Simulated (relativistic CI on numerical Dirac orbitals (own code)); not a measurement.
**Ions of americium: ground levels and radial parameters**

Aim: one configuration for each member; how do the lowest level, the moment, the spin-orbit parameter and the size of the open shell change?

The numbers are computed with relativistic CI on numerical Dirac orbitals (own code) version 3 (Dirac-Coulomb-Breit CI, KLI orbitals optimised for each configuration, model QED (radiative potential, 1s self-energy scaled to tabulated hydrogen-like ionisation energies), valence Slater integrals scaled by 0.9), except any that are marked as measured or tabulated.

## 1. The atom as given

```
members      : Am¹⁸⁺ [Xe] 4f14 5d9, Am¹⁹⁺ [Xe] 4f14 5d8, Am²⁰⁺ [Xe] 4f14 5d7, Am²¹⁺ [Xe] 4f14 5d6, Am²²⁺ [Xe] 4f14 5d5, Am²³⁺ [Xe] 4f14 5d4, Am²⁴⁺ [Xe] 4f14 5d3
Slater scale : 0.9
```

## 2. Am¹⁸⁺, [Xe] 4f14 5d9

The run's settings:

```ini
atom Am  Z=95  charge=18  electrons=77
nucleus A=243  rms_radius_fm=5.9048
hamiltonian dirac-coulomb  breit=on  qed=on  c_scale=1
orbitals kli  potential=per-configuration
slater_scale 0.9
correlation none
mixing on
configurations
  [Xe] 4f14 5d9
end
```

Launch:

```bash
> python run_levels.py task.json out
```

One command runs all members of the session, one after another, from task.json.

Results of the run (chosen fields of its result record, rounded):

```text
{
  "status": "converged",
  "levels [i, E_cm, J2, conf, term, w_term, jj, w_jj, g]": [
    [0, 0, 5, "5d9", "2D", 1, "5d5/2^5", 1, 1.199],
    [1, 92549.693, 3, "5d9", "2D", 1, "5d3/2^3 5d5/2^6", 1, 0.7975]
  ],
  "n_levels_all": 2,
  "total_energy [Ha]": -30312.410311,
  "configurations [conf, odd, states, E_av_cm, breit_Ha, qed_Ha, corr_Ha]": [
    ["5d9", 0, 10, 37019.9, 42.25, 29.95, "-"]
  ],
  "radial 5d9 [Ha, bohr]": {"<r^-3>(5d)": 90.386, "<r^1>(5d)": 0.76747, "<r^2>(5d)": 0.66216, "<r^4>(5d)": 0.62202, "zeta(5d)": 0.16844}
}
```

Run time: 0.14 s. Hardware: 1 thread, shared host.

## 3. Am¹⁹⁺, [Xe] 4f14 5d8

The run's settings:

```ini
atom Am  Z=95  charge=19  electrons=76
nucleus A=243  rms_radius_fm=5.9048
hamiltonian dirac-coulomb  breit=on  qed=on  c_scale=1
orbitals kli  potential=per-configuration
slater_scale 0.9
correlation none
mixing on
configurations
  [Xe] 4f14 5d8
end
```

From the record:

```text
{
  "status": "converged",
  "levels [i, E_cm, J2, conf, term, w_term, jj, w_jj, g]": [
    [0, 0, 8, "5d8", "3F", 0.8807, "5d5/2^4", 0.9877, 1.219],
    [1, 15438.106, 4, "5d8", "1D", 0.4891, "5d5/2^4", 0.9972, 1.172],
    [2, 48862.629, 0, "5d8", "3P", 0.5543, "5d5/2^4", 0.9761, "-"],
    [3, 89842.481, 6, "5d8", "3F", 1, "5d3/2^3 5d5/2^5", 1, 1.082],
    [4, 106071.58, 4, "5d8", "3P", 0.5099, "5d3/2^3 5d5/2^5", 0.9868, 1.143],
    [5, 113519.25, 2, "5d8", "3P", 1, "5d3/2^3 5d5/2^5", 1, 1.499],
    [6, 117162.96, 8, "5d8", "1G", 0.8807, "5d3/2^3 5d5/2^5", 0.9877, 1.028],
    [7, 193062.71, 4, "5d8", "3F", 0.5705, "5d3/2^2 5d5/2^6", 0.9883, 0.8458]
  ],
  "n_levels_all": 9,
  "total_energy [Ha]": -30295.818383,
  "configurations [conf, odd, states, E_av_cm, breit_Ha, qed_Ha, corr_Ha]": [
    ["5d8", 0, 45, 86280.5, 42.24, 29.95, "-"]
  ],
  "radial 5d8 [Ha, bohr]": {"<r^-3>(5d)": 92.756, "<r^1>(5d)": 0.75979, "<r^2>(5d)": 0.64874, "<r^4>(5d)": 0.59488, "F2(5d,5d)": 0.62975, "F4(5d,5d)": 0.43406, "zeta(5d)": 0.17287}
}
```

It took 0.15 s on 1 thread, shared host.

## 4. Am²⁰⁺, [Xe] 4f14 5d7

The run's settings:

```ini
atom Am  Z=95  charge=20  electrons=75
nucleus A=243  rms_radius_fm=5.9048
hamiltonian dirac-coulomb  breit=on  qed=on  c_scale=1
orbitals kli  potential=per-configuration
slater_scale 0.9
correlation none
mixing on
configurations
  [Xe] 4f14 5d7
end
```

From the record:

```text
{
  "status": "converged",
  "levels [i, E_cm, J2, conf, term, w_term, jj, w_jj, g]": [
    [0, 0, 9, "5d7", "4F", 0.6117, "5d5/2^3", 0.9813, 1.235],
    [1, 21771.177, 3, "5d7", "2P", 0.4913, "5d5/2^3", 0.9876, 1.217],
    [2, 33513.92, 5, "5d7", "2D", 0.4914, "5d5/2^3", 0.9545, 1.231],
    [3, 89731.41, 7, "5d7", "4F", 0.8663, "5d3/2^3 5d5/2^4", 0.9879, 1.193],
    [4, 103898.09, 9, "5d7", "2H", 0.3585, "5d3/2^3 5d5/2^4", 0.976, 1.112],
    [5, 106539.44, 3, "5d7", "4P", 0.3554, "5d3/2^3 5d5/2^4", 0.9892, 1.013],
    [6, 109808.35, 5, "5d7", "4P", 0.5872, "5d3/2^3 5d5/2^4", 0.9672, 1.384],
    [7, 113846.08, 1, "5d7", "4P", 0.525, "5d3/2^3 5d5/2^4", 0.9966, 1.716]
  ],
  "n_levels_all": 19,
  "total_energy [Ha]": -30278.159772,
  "configurations [conf, odd, states, E_av_cm, breit_Ha, qed_Ha, corr_Ha]": [
    ["5d7", 0, 120, 136426, 42.23, 29.95, "-"]
  ],
  "radial 5d7 [Ha, bohr]": {"<r^-3>(5d)": 95.151, "<r^1>(5d)": 0.75234, "<r^2>(5d)": 0.63589, "<r^4>(5d)": 0.56965, "F2(5d,5d)": 0.63571, "F4(5d,5d)": 0.43855, "zeta(5d)": 0.17734}
}
```

Wall time 0.15 s (1 thread, shared host).

## 5. Am²¹⁺, [Xe] 4f14 5d6

The run's settings:

```ini
atom Am  Z=95  charge=21  electrons=74
nucleus A=243  rms_radius_fm=5.9048
hamiltonian dirac-coulomb  breit=on  qed=on  c_scale=1
orbitals kli  potential=per-configuration
slater_scale 0.9
correlation none
mixing on
configurations
  [Xe] 4f14 5d6
end
```

From the record:

```text
{
  "status": "converged",
  "levels [i, E_cm, J2, conf, term, w_term, jj, w_jj, g]": [
    [0, 0, 8, "5d6", "3F", 0.3949, "5d5/2^2", 0.9631, 1.266],
    [1, 13444.309, 4, "5d6", "3P", 0.4033, "5d5/2^2", 0.9607, 1.289],
    [2, 43062.486, 0, "5d6", "3P", 0.5107, "5d5/2^2", 0.8855, "-"],
    [3, 84199.075, 6, "5d6", "5D", 0.6611, "5d3/2^3 5d5/2^3", 0.961, 1.369],
    [4, 88712.663, 8, "5d6", "5D", 0.4308, "5d3/2^3 5d5/2^3", 0.9555, 1.175],
    [5, 92632.67, 2, "5d6", "5D", 0.5109, "5d3/2^3 5d5/2^3", 0.9652, 1.312],
    [6, 104335.28, 10, "5d6", "3G", 0.6014, "5d3/2^3 5d5/2^3", 0.9984, 1.132],
    [7, 105457.61, 12, "5d6", "3H", 0.6766, "5d3/2^3 5d5/2^3", 0.9936, 1.111]
  ],
  "n_levels_all": 34,
  "total_energy [Ha]": -30259.367348,
  "configurations [conf, odd, states, E_av_cm, breit_Ha, qed_Ha, corr_Ha]": [
    ["5d6", 0, 210, 176201, 42.22, 29.95, "-"]
  ],
  "radial 5d6 [Ha, bohr]": {"<r^-3>(5d)": 97.572, "<r^1>(5d)": 0.7451, "<r^2>(5d)": 0.62356, "<r^4>(5d)": 0.54612, "F2(5d,5d)": 0.64154, "F4(5d,5d)": 0.44293, "zeta(5d)": 0.18184}
}
```

Wall time 0.17 s (1 thread, shared host).

## 6. Am²²⁺, [Xe] 4f14 5d5

The run's settings:

```ini
atom Am  Z=95  charge=22  electrons=73
nucleus A=243  rms_radius_fm=5.9048
hamiltonian dirac-coulomb  breit=on  qed=on  c_scale=1
orbitals kli  potential=per-configuration
slater_scale 0.9
correlation none
mixing on
configurations
  [Xe] 4f14 5d5
end
```

From the record:

```text
{
  "status": "converged",
  "levels [i, E_cm, J2, conf, term, w_term, jj, w_jj, g]": [
    [0, 0, 5, "5d5", "4P", 0.2698, "5d5/2", 0.9459, 1.333],
    [1, 76758.081, 5, "5d5", "6S", 0.3747, "5d3/2^3 5d5/2^2", 0.9048, 1.342],
    [2, 99682.092, 7, "5d5", "4G", 0.3404, "5d3/2^3 5d5/2^2", 0.991, 1.167],
    [3, 101994.11, 3, "5d5", "4D", 0.3985, "5d3/2^3 5d5/2^2", 0.9837, 1.181],
    [4, 104320.12, 11, "5d5", "2H", 0.4249, "5d3/2^3 5d5/2^2", 0.986, 1.114],
    [5, 112239.11, 9, "5d5", "4G", 0.3076, "5d3/2^3 5d5/2^2", 0.9644, 1.143],
    [6, 117807.52, 5, "5d5", "4D", 0.2981, "5d3/2^3 5d5/2^2", 0.9283, 1.14],
    [7, 122505.06, 1, "5d5", "4P", 0.4471, "5d3/2^3 5d5/2^2", 0.8959, 1.808]
  ],
  "n_levels_all": 37,
  "total_energy [Ha]": -30239.479441,
  "configurations [conf, odd, states, E_av_cm, breit_Ha, qed_Ha, corr_Ha]": [
    ["5d5", 0, 252, 217443, 42.21, 29.95, "-"]
  ],
  "radial 5d5 [Ha, bohr]": {"<r^-3>(5d)": 100.02, "<r^1>(5d)": 0.73805, "<r^2>(5d)": 0.61171, "<r^4>(5d)": 0.52412, "F2(5d,5d)": 0.64725, "F4(5d,5d)": 0.44721, "zeta(5d)": 0.18638}
}
```

It took 0.15 s on 1 thread, shared host.

## 7. Am²³⁺, [Xe] 4f14 5d4

The run's settings:

```ini
atom Am  Z=95  charge=23  electrons=72
nucleus A=243  rms_radius_fm=5.9048
hamiltonian dirac-coulomb  breit=on  qed=on  c_scale=1
orbitals kli  potential=per-configuration
slater_scale 0.9
correlation none
mixing on
configurations
  [Xe] 4f14 5d4
end
```

From the record:

```text
{
  "status": "converged",
  "levels [i, E_cm, J2, conf, term, w_term, jj, w_jj, g]": [
    [0, 0, 0, "5d4", "3P", 0.5913, "5d3/2^4", 0.9833, "-"],
    [1, 86706.941, 2, "5d4", "5D", 0.5985, "5d3/2^3 5d5/2", 0.9849, 1.499],
    [2, 111206.17, 8, "5d4", "3F", 0.2859, "5d3/2^3 5d5/2", 0.9835, 1.075],
    [3, 113463.98, 4, "5d4", "5D", 0.3971, "5d3/2^3 5d5/2", 0.913, 1.233],
    [4, 120121.84, 6, "5d4", "3F", 0.2951, "5d3/2^3 5d5/2", 0.9371, 1.141],
    [5, 190712.96, 0, "5d4", "5D", 0.6556, "5d3/2^2 5d5/2^2", 0.9744, "-"],
    [6, 192981.92, 4, "5d4", "5D", 0.4791, "5d3/2^2 5d5/2^2", 0.9298, 1.248],
    [7, 197254.1, 8, "5d4", "3H", 0.3985, "5d3/2^2 5d5/2^2", 0.9758, 1.154]
  ],
  "n_levels_all": 34,
  "total_energy [Ha]": -30218.505133,
  "configurations [conf, odd, states, E_av_cm, breit_Ha, qed_Ha, corr_Ha]": [
    ["5d4", 0, 210, 265524, 42.2, 29.95, "-"]
  ],
  "radial 5d4 [Ha, bohr]": {"<r^-3>(5d)": 102.49, "<r^1>(5d)": 0.73117, "<r^2>(5d)": 0.6003, "<r^4>(5d)": 0.50349, "F2(5d,5d)": 0.65287, "F4(5d,5d)": 0.45141, "zeta(5d)": 0.19095}
}
```

Wall time 0.16 s (1 thread, shared host).

## 8. Am²⁴⁺, [Xe] 4f14 5d3

The run's settings:

```ini
atom Am  Z=95  charge=24  electrons=71
nucleus A=243  rms_radius_fm=5.9048
hamiltonian dirac-coulomb  breit=on  qed=on  c_scale=1
orbitals kli  potential=per-configuration
slater_scale 0.9
correlation none
mixing on
configurations
  [Xe] 4f14 5d3
end
```

From the record:

```text
{
  "status": "converged",
  "levels [i, E_cm, J2, conf, term, w_term, jj, w_jj, g]": [
    [0, 0, 3, "5d3", "4F", 0.4727, "5d3/2^3", 0.9782, 0.7076],
    [1, 90520.446, 5, "5d3", "4F", 0.8331, "5d3/2^2 5d5/2", 0.9871, 1.057],
    [2, 101746.98, 3, "5d3", "4P", 0.3897, "5d3/2^2 5d5/2", 0.9834, 1.193],
    [3, 109958.82, 7, "5d3", "2G", 0.4802, "5d3/2^2 5d5/2", 0.9609, 1.052],
    [4, 111071.67, 9, "5d3", "2H", 0.4522, "5d3/2^2 5d5/2", 0.9906, 1.046],
    [5, 111765.33, 1, "5d3", "4P", 0.5872, "5d3/2^2 5d5/2", 0.9971, 1.841],
    [6, 151947.21, 5, "5d3", "2D", 0.3993, "5d3/2^2 5d5/2", 0.9359, 1.274],
    [7, 198532.06, 7, "5d3", "4F", 0.6341, "5d3/2 5d5/2^2", 0.9788, 1.115]
  ],
  "n_levels_all": 19,
  "total_energy [Ha]": -30195.888349,
  "configurations [conf, odd, states, E_av_cm, breit_Ha, qed_Ha, corr_Ha]": [
    ["5d3", 0, 120, 201738, 42.19, 29.96, "-"]
  ],
  "radial 5d3 [Ha, bohr]": {"<r^-3>(5d)": 105.0, "<r^1>(5d)": 0.72447, "<r^2>(5d)": 0.5893, "<r^4>(5d)": 0.48411, "F2(5d,5d)": 0.65839, "F4(5d,5d)": 0.45552, "zeta(5d)": 0.19555}
}
```

It took 0.15 s on 1 thread, shared host.

## 9. The trend

| ion | open shell | lowest level | LS (%) | g | moment (μB) | ζ (cm⁻¹) | F² (cm⁻¹) | <r> (bohr) |
| --- | --- | --- | --- | --- | --- | --- | --- | --- |
| Am¹⁸⁺ | 5d | 2D5/2 | 100 | 1.199 | 3.55 | 36970 | - | 0.767 |
| Am¹⁹⁺ | 5d | 3F4 | 88 | 1.219 | 5.45 | 37940 | 138215 | 0.760 |
| Am²⁰⁺ | 5d | 4F9/2 | 61 | 1.235 | 6.14 | 38920 | 139521 | 0.752 |
| Am²¹⁺ | 5d | 3F4 + 5D | 39 | 1.266 | 5.66 | 39910 | 140801 | 0.745 |
| Am²²⁺ | 5d | 4P5/2 + 2D | 27 | 1.333 | 3.94 | 40910 | 142056 | 0.738 |
| Am²³⁺ | 5d | 3P0 | 59 | - | 0.00 | 41910 | 143288 | 0.731 |
| Am²⁴⁺ | 5d | 4F3/2 + 2D | 47 | 0.708 | 1.37 | 42920 | 144500 | 0.724 |

ζ, F² and <r> are unscaled and averaged over j; the moment is g√(J(J+1)) of the lowest level.

## 10. Summary of results

```
           quantity                                                                                               value
      lowest levels  Am¹⁸⁺ 2D5/2, Am¹⁹⁺ 3F4, Am²⁰⁺ 4F9/2, Am²¹⁺ 3F4 + 5D, Am²²⁺ 4P5/2 + 2D, Am²³⁺ 3P0, Am²⁴⁺ 4F3/2 + 2D
     largest moment                                                                                     6.14 μB (Am²⁰⁺)
  ζ, first and last                                                                             5d 37000, 5d 42900 cm⁻¹
<r>, first and last                                                                             5d 0.767, 5d 0.724 bohr
```

The 5d shell shrinks from 0.767 to 0.724 bohr as electrons are stripped. Spin-orbit coupling grows 1.2-fold. The largest moment belongs to Am²⁰⁺. For Am²⁰⁺, Am²¹⁺, Am²²⁺, Am²³⁺ the LS label holds under 70 % of the lowest level: spin-orbit coupling mixes terms. NIST names the ground level of Am²¹⁺ 5D4. NIST names the ground level of Am²²⁺ 6S5/2.
